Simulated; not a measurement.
# Sr2CuSO2 (P4/mmm): equation of state

Aim: energy against volume of Sr2CuSO2 in PBE, for its equilibrium volume and stiffness.

Everything below comes from runs of the program. Logs are shortened: lines on timing, memory, paths and dates and some standing lists are left out, and cuts for length are marked.

### 1 Starting point

Symmetry: P4/mmm, No. 123, tetragonal system. The conventional cell has a = 3.902 Å, b = 3.902 Å, c = 6.881 Å, α = 90.00°, β = 90.00°, γ = 90.00°. Around Sr (site symmetry 4mm) lie 4 O at 2.60 Å. Cu (site symmetry 4/mmm) has 4 O at 1.95 Å as nearest neighbours. Around S (site symmetry 4/mmm) lie 8 Sr at 3.25 Å and 2 Cu at 3.44 Å. O (site symmetry mmm) has 2 Cu at 1.95 Å as nearest neighbours.

The cell comes from a database or a generator and needn't be the stable form of this composition.

### 2 Single point, PBE, 16.42 Å³/atom (volume scaled by 0.94)

Input file input.yaml:

```yaml
crystal:
  lattice:
    - [3.8226809942, 0.0, 0.0]
    - [0.0, 3.8226809942, 0.0]
    - [0.0, 0.0, 6.7408062982]
  atoms:
    - { symbol: Sr, position: [0.0, 0.0, 0.750843] }
    - { symbol: Sr, position: [0.0, 0.0, 0.249157] }
    - { symbol: Cu, position: [0.5, 0.5, 0.0] }
    - { symbol: S, position: [0.5, 0.5, 0.5] }
    - { symbol: O, position: [0.5, 0.0, 0.0] }
    - { symbol: O, position: [0.0, 0.5, 0.0] }
hamiltonian:
  xc: pbe
  pseudopotentials: { kind: paw }
kpoints:
  mp_grid: { grid: [7, 7, 4] }
scf:
  occupations: { method: fermi_dirac, width: 0.05 }
output:
  forces: true
  stress: true
  eigenvalues: true
```

Potentials or basis: built-in PAW.

Launch:

```
$ dft run input.yaml --threads 2 --pin off --max-ram 5120MiB --backend cpu --events-out ev --progress --plain --runs-dir out
```

Log:

```text
Warning: RAYON_NUM_THREADS=2 ignored (pool sized by the plan → 2); use --threads N
Engine: dft, aarch64-unknown-linux-gnu
Pseudopotentials: kind: paw
Pseudopotential: Sr, paw, valence charge 10, recommended cutoff 420 eV (normal), Sr.paw
Pseudopotential: Cu, paw, valence charge 19, recommended cutoff 420 eV (normal), Cu.paw
Pseudopotential: S, paw, valence charge 6, recommended cutoff 420 eV (normal), S.paw
Pseudopotential: O, paw, valence charge 6, recommended cutoff 420 eV (normal), O.paw
Functional definition: PBE
  parameter kappa = 0.804
  parameter beta = 0.06672455060314922
  exchange = pbe_x(kappa = kappa, mu = beta*pi^2/3)
  correlation = pbe_c(beta = beta)
Crystal: 6 atoms, lattice volume = 98.503 Å³
Basis set: ecut = 420 eV, 1935 PW (Γ), exchange–correlation on 54×54×96 points (8 copies of the dense FFT grid, shifted against one another)
Bands: 35, of which v1, the nominal top of the filled ones, is band 29 counted from 1 (28 counted from 0)
Symmetry: 16 space group operations
Space group: P4/mmm (ITA 123), of the structure as read, at distance tolerance 4.6e-5 Å
k-points: 30 of 196
Non-local potential: Sr, projectors of the file, l = 0: 3, l = 1: 2, l = 2: 2
Non-local potential: Cu, projectors of the file, l = 0: 3, l = 1: 2, l = 2: 3, l = 3: 1
Non-local potential: S, projectors of the file, l = 0: 2, l = 1: 2, l = 2: 2
Non-local potential: O, projectors of the file, l = 0: 2, l = 1: 2, l = 2: 1
PAW form: soft (Blöchl's): semilocal exchange-correlation on the pseudo side does not see the compensation charge
PAW one-centre angular grid: Sr, 110 points (default); XC on 64 Gauss nodes
PAW one-centre angular grid: Cu, 590 points (default); XC on 64 Gauss nodes
PAW one-centre angular grid: S, 110 points (default); XC on 64 Gauss nodes
PAW one-centre angular grid: O, 110 points (default); XC on 64 Gauss nodes
Initial density: superposition of atomic densities (neutral atoms: chi_scale 0, normalization atom), corrected by the library's trained network
Initial wavefunctions: pseudopotential atomic-orbital guess
Functional: x = pbe(κ = 0.804, μ = 0.2195149727645171), c = pbe(β = 0.06672455060314922)
SCF iter   1: F=—  HF=-15756.422380 eV  |F-HF|=—  |Δ(HF+E_count)|=         —  Δρ=3.59e-3  dr2=1.19e-2  ethr=1.77e-3  ⟨swp⟩=9.3  Hψ=5578  notcnv=0
preconditioner: auto → Resta (q_TF=auto, 2.491 Å⁻¹)  ε∞=4.9  [insulator: Δε(μ)=0.148 eV  Ē_g=12.723 eV  σ=0.050 eV  W_gap=0.63  n_scr=28 (ndim 8)  ℏωp=25.1 eV  f_vac=0.000  D(μ)=1.23/eV (n_scr^D=2)  ε∞_Penn≈4.9]
SCF iter   2: F=—  HF=-15756.424843 eV  |F-HF|=—  |Δ(HF+E_count)|=   2.46e-3  Δρ=1.15e-3  dr2=3.73e-3  ethr=2.09e-5  ⟨swp⟩=2.1  Hψ=1985  notcnv=0  defer=4
SCF iter   3: F=—  HF=-15756.424226 eV  |F-HF|=—  |Δ(HF+E_count)|=   6.16e-4  Δρ=6.14e-4  dr2=1.16e-3  ethr=6.54e-6  ⟨swp⟩=2.2  Hψ=1764  notcnv=0  defer=1
automatic band count: iteration 3 solves 34 bands in place of 35: the levels show a gap, and the empty bands left out lie too high to hold charge; the band table lists the bands solved (type scf.n_extra_bands for more)
SCF iter   4: F=—  HF=-15756.423949 eV  |F-HF|=—  |Δ(HF+E_count)|=   2.78e-4  Δρ=3.00e-4  dr2=7.39e-5  ethr=2.04e-6  ⟨swp⟩=2.0  Hψ=1459  notcnv=0  defer=1
SCF iter   5: F=—  HF=-15756.423696 eV  |F-HF|=—  |Δ(HF+E_count)|=   2.53e-4  Δρ=2.59e-4  dr2=5.20e-5  ethr=1.30e-7  ⟨swp⟩=2.3  Hψ=1828  notcnv=0  defer=2
SCF iter   6: F=—  HF=-15756.423681 eV  |F-HF|=—  |Δ(HF+E_count)|=   1.49e-5  Δρ=3.91e-5  dr2=1.93e-6  ethr=9.13e-8  ⟨swp⟩=2.0  Hψ=1468  notcnv=0  defer=2
SCF iter   7: F=-15756.423681 eV  HF=-15756.423681 eV  |F-HF|=1.05e-8  |Δ(HF+E_count)|=   1.64e-7  Δρ=8.46e-6  dr2=6.57e-8  ethr=1.75e-10  ⟨swp⟩=7.6  Hψ=5731  notcnv=0
SCF 1 converged in 7 iterations: F = -15756.423681 eV  dr2 = 6.57e-8
SCF converged after 7 iterations
Free energy (F): -15756.423681 eV
Harris-Foulkes:  -15756.423681 eV  (|F-HF|=1.05e-8)
Internal energy: -15756.412749 eV  (E = F + TS)
E sigma→0 (E₀):  -15756.418215 eV
Entropy (-TS):   -0.010933 eV (-1.822 meV/atom)
Fermi energy:    9.675045 eV
--- Per-component energies (eV) ---
  E_band       = -589.443268
  E_kinetic    = 1253.118377
  E_local      = -9186.603570  (includes V_loc(G=0)·N_el)
  E_nonlocal   = 918.502143
  E_hartree    = 3875.722067
  E_xc         = -685.148065
  E_vxc        = -721.196677  (∫ρ·V_xc dr)
  E_paw        = -7966.310285  (= ΣΔE_a)
  E_vpaw       = -604.702140  (= ΣTr[D̂ρ^β])
  E_aug_tail   = 0.005168  (compensation charges beyond the density's cutoff)
  E_ewald      = -3965.698585
  E_smearing   = -0.010933  (= −TS)
  E_closure    = -0.000000  (closes the sum)
  Σ components = -15756.423681   (vs F -15756.423681, Δ=0.00e0)
--- Forces (eV/Å), atoms counted from 1 ---
  atom   1  Sr     0.00000000     0.00000000    -0.25780849
  atom   2  Sr     0.00000000     0.00000000     0.25780849
  atom   3  Cu     0.00000000    -0.00000000     0.00000000
  atom   4  S      0.00000000     0.00000000     0.00000000
  atom   5  O      0.00000000     0.00000000     0.00000000
  atom   6  O      0.00000000    -0.00000000     0.00000000
  max |Σ_I F_I| component: 5.55e-17 eV/Å
--- Stress (GPa, compression-positive) ---
        6.585811       0.000000       0.000000
        0.000000       6.585811       0.000000
        0.000000       0.000000       4.236929
  P = ⅓ Tr σ = 5.8029 GPa (58.029 kbar)
--- Band table (eV; the first three rows and the last of 30) ---
  k-point 0: bands = ["-102.9308", "-60.4502", "-60.4502", "-60.0216", "-24.2435", "-24.1397", "-9.4804", "-7.6627", "-6.2247", "-6.2247", "-6.0568", "-6.0568", "-6.0149", "-5.9474", "-1.4542", "4.8628", "4.8628", "5.1829", "6.7362", "6.8053", "7.0843", "7.0843", "7.1802", "7.6695", "7.6695", "7.7159", "8.3374", "9.0764", "9.0764", "11.6555", "12.8198", "13.1237", "15.6375", "16.2987"]
  k-point 1: bands = ["-102.9308", "-60.4502", "-60.4502", "-60.0216", "-24.2288", "-24.1549", "-9.4501", "-7.6626", "-6.3273", "-6.2035", "-6.2035", "-6.0792", "-6.0792", "-5.6623", "-1.4792", "4.8719", "4.8719", "5.4040", "6.7238", "6.8054", "6.8754", "7.0833", "7.0833", "7.7093", "7.7093", "7.7160", "8.2508", "9.0175", "9.0175", "12.2304", "13.1142", "13.5534", "15.0705", "15.4448"]
  k-point 2: bands = ["-102.9308", "-60.4502", "-60.4502", "-60.0216", "-24.1985", "-24.1856", "-9.4185", "-7.6626", "-6.4811", "-6.1680", "-6.1680", "-6.1159", "-6.1159", "-5.5368", "-1.5042", "4.8809", "4.8809", "5.7932", "6.3927", "6.7111", "6.8055", "7.0822", "7.0822", "7.7162", "7.7528", "7.7528", "8.2007", "8.9544", "8.9544", "13.3360", "13.7010", "13.8373", "14.2609", "14.4516"]
  k-point 29: bands = ["-102.9308", "-60.4503", "-60.4503", "-60.0215", "-24.1466", "-24.1405", "-8.6549", "-8.5722", "-6.4679", "-6.4598", "-6.4479", "-6.2984", "-5.6553", "-5.6218", "-1.1125", "2.5535", "3.9539", "4.5090", "5.5894", "5.6080", "6.6900", "7.2626", "7.2823", "8.3542", "8.5240", "8.6436", "8.7051", "8.9010", "11.6818", "12.2559", "13.8523", "15.3205", "15.5501", "16.7900"]
```

Run time: 4.1 s. Hardware: 2 threads of Arm Neoverse V1, shared host; peak memory 0.41 GiB.

Results:

```
Free energy            : -15756.4237 eV
Pressure               : 5.8 GPa
Largest force          : 0.258 eV/Å
Band gap on the k mesh : none (metal or under the smearing width)
```

Caveat: an odd number of electrons without spin polarisation forces a metal; a magnetic or distorted state may lie lower; the run has no spin polarisation; semilocal functionals often make such compounds metallic where correlation or magnetic order opens a gap, which also shifts bond lengths.

### 3 Single point, PBE, 16.77 Å³/atom (volume scaled by 0.96)

input.yaml: that of step 2 with these lines changed.

```diff
@@ -2,5 +2,5 @@
   lattice:
-    - [3.8226809942, 0.0, 0.0]
-    - [0.0, 3.8226809942, 0.0]
-    - [0.0, 0.0, 6.7408062982]
+    - [3.8496021699, 0.0, 0.0]
+    - [0.0, 3.8496021699, 0.0]
+    - [0.0, 0.0, 6.7882783291]
   atoms:
```

Potentials or basis: built-in PAW.

Launch:

```
$ dft run input.yaml --threads 2 --pin off --max-ram 5120MiB --backend cpu --events-out ev --progress --plain --runs-dir out
```

It took 4.2 s on 2 threads of Arm Neoverse V1, shared host; peak memory 0.42 GiB.

The run converged. Its results:

- Free energy: -15756.4849 eV
- Pressure: 3.6 GPa
- Largest force: 0.125 eV/Å
- Band gap on the k mesh: none (metal or under the smearing width)

Caveat: an odd number of electrons without spin polarisation forces a metal; a magnetic or distorted state may lie lower; the run has no spin polarisation; semilocal functionals often make such compounds metallic where correlation or magnetic order opens a gap, which also shifts bond lengths.

### 4 Single point, PBE, 17.12 Å³/atom (volume scaled by 0.98)

input.yaml: that of step 3 with these lines changed.

```diff
@@ -2,5 +2,5 @@
   lattice:
-    - [3.8496021699, 0.0, 0.0]
-    - [0.0, 3.8496021699, 0.0]
-    - [0.0, 0.0, 6.7882783291]
+    - [3.8761519894, 0.0, 0.0]
+    - [0.0, 3.8761519894, 0.0]
+    - [0.0, 0.0, 6.8350955212]
   atoms:
```

Launch:

```
$ dft run input.yaml --threads 2 --pin off --max-ram 5120MiB --backend cpu --events-out ev --progress --plain --runs-dir out
```

Run time: 4.2 s. Hardware: 2 threads of Arm Neoverse V1, shared host; peak memory 0.42 GiB.

It converged, with:

| Property | Result |
| --- | --- |
| Free energy | -15756.5190 eV |
| Pressure | 1.6 GPa |
| Band gap on the k mesh | none (metal or under the smearing width) |

Caveat: an odd number of electrons without spin polarisation forces a metal; a magnetic or distorted state may lie lower; the run has no spin polarisation; semilocal functionals often make such compounds metallic where correlation or magnetic order opens a gap, which also shifts bond lengths.

### 5 Single point, PBE, 17.47 Å³/atom

input.yaml: that of step 4 with these lines changed.

```diff
@@ -2,5 +2,5 @@
   lattice:
-    - [3.8761519894, 0.0, 0.0]
-    - [0.0, 3.8761519894, 0.0]
-    - [0.0, 0.0, 6.8350955212]
+    - [3.902343, 0.0, 0.0]
+    - [0.0, 3.902343, 0.0]
+    - [0.0, 0.0, 6.88128]
   atoms:
@@ -23 +23,5 @@
   eigenvalues: true
+  write_density: true
+  write_potential: true
+  elf: true
+  volumetric_format: npy
```

Launch:

```
$ dft run input.yaml --threads 2 --pin off --max-ram 5120MiB --backend cpu --events-out ev --progress --plain --runs-dir out
```

Run time: 5.6 s. Hardware: 2 threads of Arm Neoverse V1, shared host; peak memory 0.42 GiB.

Results (log left out):

```yaml
Free_energy: -15756.5285 eV
Pressure: -0.1 GPa
Largest_force: 0.111 eV/Å
Band_gap_on_the_k_mesh: none (metal or under the smearing width)
```

Caveat: an odd number of electrons without spin polarisation forces a metal; a magnetic or distorted state may lie lower; the run has no spin polarisation; semilocal functionals often make such compounds metallic where correlation or magnetic order opens a gap, which also shifts bond lengths.

### 6 Single point, PBE, 17.81 Å³/atom (volume scaled by 1.02)

input.yaml: that of step 5 with these lines changed.

```diff
@@ -2,5 +2,5 @@
   lattice:
-    - [3.902343, 0.0, 0.0]
-    - [0.0, 3.902343, 0.0]
-    - [0.0, 0.0, 6.88128]
+    - [3.9281870843, 0.0, 0.0]
+    - [0.0, 3.9281870843, 0.0]
+    - [0.0, 0.0, 6.9268527188]
   atoms:
```

Potentials or basis: built-in PAW.

Launch:

```
$ dft run input.yaml --threads 2 --pin off --max-ram 5120MiB --backend cpu --events-out ev --progress --plain --runs-dir out
```

It took 5.9 s on 2 threads of Arm Neoverse V1, shared host; peak memory 0.43 GiB.

The run converged. Its results:

| Item | Value |
| --- | --- |
| Free energy | -15756.5162 eV |
| Pressure | -1.7 GPa |
| Largest force | 0.215 eV/Å |
| Band gap on the k mesh | none (metal or under the smearing width) |

Caveat: an odd number of electrons without spin polarisation forces a metal; a magnetic or distorted state may lie lower; the run has no spin polarisation; semilocal functionals often make such compounds metallic where correlation or magnetic order opens a gap, which also shifts bond lengths.

### 7 Single point, PBE, 18.16 Å³/atom (volume scaled by 1.04)

input.yaml: that of step 6 with these lines changed.

```diff
@@ -2,5 +2,5 @@
   lattice:
-    - [3.9281870843, 0.0, 0.0]
-    - [0.0, 3.9281870843, 0.0]
-    - [0.0, 0.0, 6.9268527188]
+    - [3.9536955074, 0.0, 0.0]
+    - [0.0, 3.9536955074, 0.0]
+    - [0.0, 0.0, 6.9718335423]
   atoms:
@@ -23,5 +23 @@
   eigenvalues: true
-  write_density: true
-  write_potential: true
-  elf: true
-  volumetric_format: npy
```

Launch:

```
$ dft run input.yaml --threads 2 --pin off --max-ram 5120MiB --backend cpu --events-out ev --progress --plain --runs-dir out
```

Wall time 4.9 s (2 threads of Arm Neoverse V1, shared host); peak memory 0.42 GiB.

Results (log left out):

| Item | Value |
| --- | --- |
| Free energy | -15756.4844 eV |
| Pressure | -3.1 GPa |
| Largest force | 0.312 eV/Å |
| Band gap on the k mesh | none (metal or under the smearing width) |

Caveat: an odd number of electrons without spin polarisation forces a metal; a magnetic or distorted state may lie lower; the run has no spin polarisation; semilocal functionals often make such compounds metallic where correlation or magnetic order opens a gap, which also shifts bond lengths.

### 8 Single point, PBE, 18.51 Å³/atom (volume scaled by 1.06)

input.yaml: that of step 7 with these lines changed.

```diff
@@ -2,5 +2,5 @@
   lattice:
-    - [3.9536955074, 0.0, 0.0]
-    - [0.0, 3.9536955074, 0.0]
-    - [0.0, 0.0, 6.9718335423]
+    - [3.9788789603, 0.0, 0.0]
+    - [0.0, 3.9788789603, 0.0]
+    - [0.0, 0.0, 7.0162413227]
   atoms:
```

Launch:

```
$ dft run input.yaml --threads 2 --pin off --max-ram 5120MiB --backend cpu --events-out ev --progress --plain --runs-dir out
```

Wall time 5 s (2 threads of Arm Neoverse V1, shared host); peak memory 0.43 GiB.

Results (log left out):

```
Free energy            : -15756.4349 eV
Pressure               : -4.4 GPa
Largest force          : 0.401 eV/Å
Band gap on the k mesh : none (metal or under the smearing width)
```

Caveat: an odd number of electrons without spin polarisation forces a metal; a magnetic or distorted state may lie lower; the run has no spin polarisation; semilocal functionals often make such compounds metallic where correlation or magnetic order opens a gap, which also shifts bond lengths.

### 9 Equation of state, PBE

Potentials or basis: built-in PAW.

No new run: the results of the series are fitted here.

Results:

| Item | Value |
| --- | --- |
| Equilibrium volume | 17.44 Å³/atom |
| Bulk modulus at fixed shape and positions | 84 GPa |
| Pressure derivative of the bulk modulus | 4.5 |

Energy against volume, from the lowest point:
```tsv
volume (Å³/atom)	energy (meV/atom)
16.417	17.47
16.766	7.27
17.116	1.58
17.465	0.00
17.814	2.06
18.164	7.35
18.513	15.61
```

Caveat: the cell was scaled at fixed shape and fractional positions, which overstates the stiffness of a crystal with free parameters, most of all of layers and chains; the run has no spin polarisation.
